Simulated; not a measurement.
# CuS (F-43m): charge-density difference against the sublattices from a Python script

A script is to give a charge-density difference against the sublattices; the system is CuS (F-43m).

Program: the Python package of the program. Level of theory: DFT PBEsol, plane waves, PAW. These are calculated values, not measurements.

### Step 1. Starting point

Symmetry: F-43m, No. 216, cubic system. The conventional cell has a = 5.160 Å, b = 5.160 Å, c = 5.160 Å, α = 90.00°, β = 90.00°, γ = 90.00°. Cu (site symmetry -43m) has 4 S at 2.23 Å as nearest neighbours. S (site symmetry -43m) has 4 Cu at 2.23 Å as nearest neighbours.

No structure file is read: the coordinates are typed or built in the script.

### Step 2. Script

The input, cus.py:

```python
# -*- coding: utf-8 -*-
'''Charge transfer in CuS from a density difference.'''

from dataclasses import dataclass

import dft as az
import numpy as np


@dataclass(frozen=True)
class Settings:
    max_scf: int = 100
    xc: str = 'PBEsol'
    smearing: str = 'fermi_dirac'
    smearing_width: float = 0.3
    cutoff: int = 460
    kgrid: tuple[int, ...] = (8, 8, 8)


cfg = Settings()

VECTORS = np.array([
    [0.0, 2.58003, 2.58003],
    [2.58003, 0.0, 2.58003],
    [2.58003, 2.58003, 0.0],
])
SITES = [
    ('Cu', (0.25, 0.25, 0.25)),
    ('S', (0.0, 0.0, 0.0)),
]


def on_lattice(cell):
    crystal = az.Crystal(lattice=az.Lattice.of(cell))
    for symbol, position in SITES:
        crystal = crystal.atom(symbol, position)
    return crystal

# same cell, cutoff and mesh for the crystal and its parts
def solve(crystal):
    return (
        crystal.calculation()
        .eigensolver('davidson', full_accuracy=True)
        .scf(max_iterations=cfg.max_scf, algorithm='direct_min')
        .functional(cfg.xc)
        .occupations(cfg.smearing, width=cfg.smearing_width)
        .basis(cfg.cutoff, grid_basis='typed')
        .kpoints(*cfg.kgrid)
        .density()
        .run(threads=1)
    )


whole = solve(on_lattice(VECTORS))
difference = whole.density().channels[0].density_e_per_ang3.copy()
binding = whole.report['free_energy_ev']
for element in ['Cu', 'S']:
    part = az.Crystal(lattice=az.Lattice.of(VECTORS))
    for symbol, position in SITES:
        if symbol == element:
            part = part.atom(symbol, position)
    alone = solve(part)
    difference -= alone.density().channels[0].density_e_per_ang3
    binding -= alone.report['free_energy_ev']
    print(f'{element} sublattice: {alone.report["n_electrons"]:g} electrons, {alone.report["n_iterations"]} iterations')

voxel = abs(np.linalg.det(VECTORS)) / difference.size
print(f'energy of the crystal less its unpolarised sublattices: {binding / len(SITES):.4f} eV/atom')
print(f'net charge of the difference {difference.sum() * voxel:.5f} e, charge moved {0.5 * np.abs(difference).sum() * voxel:.3f} e')
print(f'extremes {difference.min():.4f} and {difference.max():.4f} e/A^3')
for (symbol, position) in SITES:
    index = tuple(int(round(p * n)) % n for p, n in zip(position, difference.shape))
    print(f'  change of the pseudo-density at the grid point nearest {symbol}: {difference[index]:+.4f} e/A^3')
profile = difference.mean(axis=(0, 1))
print('planar mean along the third vector:', np.round(profile[:: max(len(profile) // 12, 1)], 4))
```

### Step 3. What the engine is handed

The engine receives this input (first run):

```yaml
crystal:
  lattice:
    - [0.0, 2.58003, 2.58003]
    - [2.58003, 0.0, 2.58003]
    - [2.58003, 2.58003, 0.0]
  atoms:
    - { symbol: Cu, position: [0.25, 0.25, 0.25] }
    - { symbol: S, position: [0.0, 0.0, 0.0] }
basis:
  ecutwfc: 460.0
  fft_grid_basis: typed
kpoints:
  mp_grid:
    grid: [8, 8, 8]
hamiltonian:
  xc: pbesol
scf:
  max_iter: 100
  algorithm: direct_min
  occupations:
    method: fermi_dirac
    width: 0.3
  eigensolver:
    kind: davidson
    full_accuracy: true
output:
  write_density: true
```

### Step 4. Running it

Launch:

```bash
> python cus.py
```

Standard output:

```text
Cu sublattice: 19 electrons, 4 iterations
S sublattice: 6 electrons, 6 iterations
energy of the crystal less its unpolarised sublattices: -2.6597 eV/atom
net charge of the difference 0.00000 e, charge moved 0.435 e
extremes -0.6174 and 0.1461 e/A^3
  change of the pseudo-density at the grid point nearest Cu: -0.6174 e/A^3
  change of the pseudo-density at the grid point nearest S: -0.0620 e/A^3
planar mean along the third vector: [ 0.0123  0.0215  0.0138 -0.0063 -0.0135 -0.0113 -0.0104 -0.0055  0.0002
  0.0029  0.0015 -0.0025 -0.0036  0.0052]
```

Run time: 11 s. Hardware: 1 thread of Arm Neoverse V2, shared host; peak memory 0.37 GiB.

### Step 5. What changed from run to run

The engine's inputs for the other runs:

Run 2, against run 1:

```diff
@@ -8 +7,0 @@
-    - { symbol: S, position: [0.0, 0.0, 0.0] }
```

Run 3, against run 1:

```diff
@@ -7 +6,0 @@
-    - { symbol: Cu, position: [0.25, 0.25, 0.25] }
```

### Step 6. What each run gave

The 3 runs, in the order started:

| run | system | space group | energy (eV/atom) | volume (Å³/atom) | SCF cycles | CPU time (s) |
| --- | --- | --- | --- | --- | --- | --- |
| 1 | CuS (2 atoms) | F-43m | -3737.1579 | 17.17 | 5 | 6.3 |
| 2 | Cu (1 atom) | Fm-3m | -6586.3539 | 34.35 | 4 | 2.2 |
| 3 | S (1 atom) | Fm-3m | -882.6424 | 34.35 | 6 | 1.6 |

Energies are free energies F = E - TS of the smeared occupations. Totals carry meaning only in balanced differences at one level of theory.

### Step 7. Outcome

```
                    quantity            value
                charge moved          0.435 e
crystal less its sublattices  -2.6597 eV/atom
               runs compared                3
```

**Reading.** All 3 runs converged (4 to 6 cycles). These settings explore the input space; cutoff and mesh may be short of convergence. A cell with an odd number of electrons is run without spin, so a magnetic state may lie lower. The mesh is modest for a metal, so energies are good to some meV an atom at best, and derived values to several per cent. Densities and potentials on the grid are those of the valence electrons, and inside the cores they hang on the potentials used. This cell is a computed structure, which may not be the phase found in nature. The fields are smooth valence densities, so values at the nuclei aren't all-electron ones; the sublattices are artificial, unpolarised references.
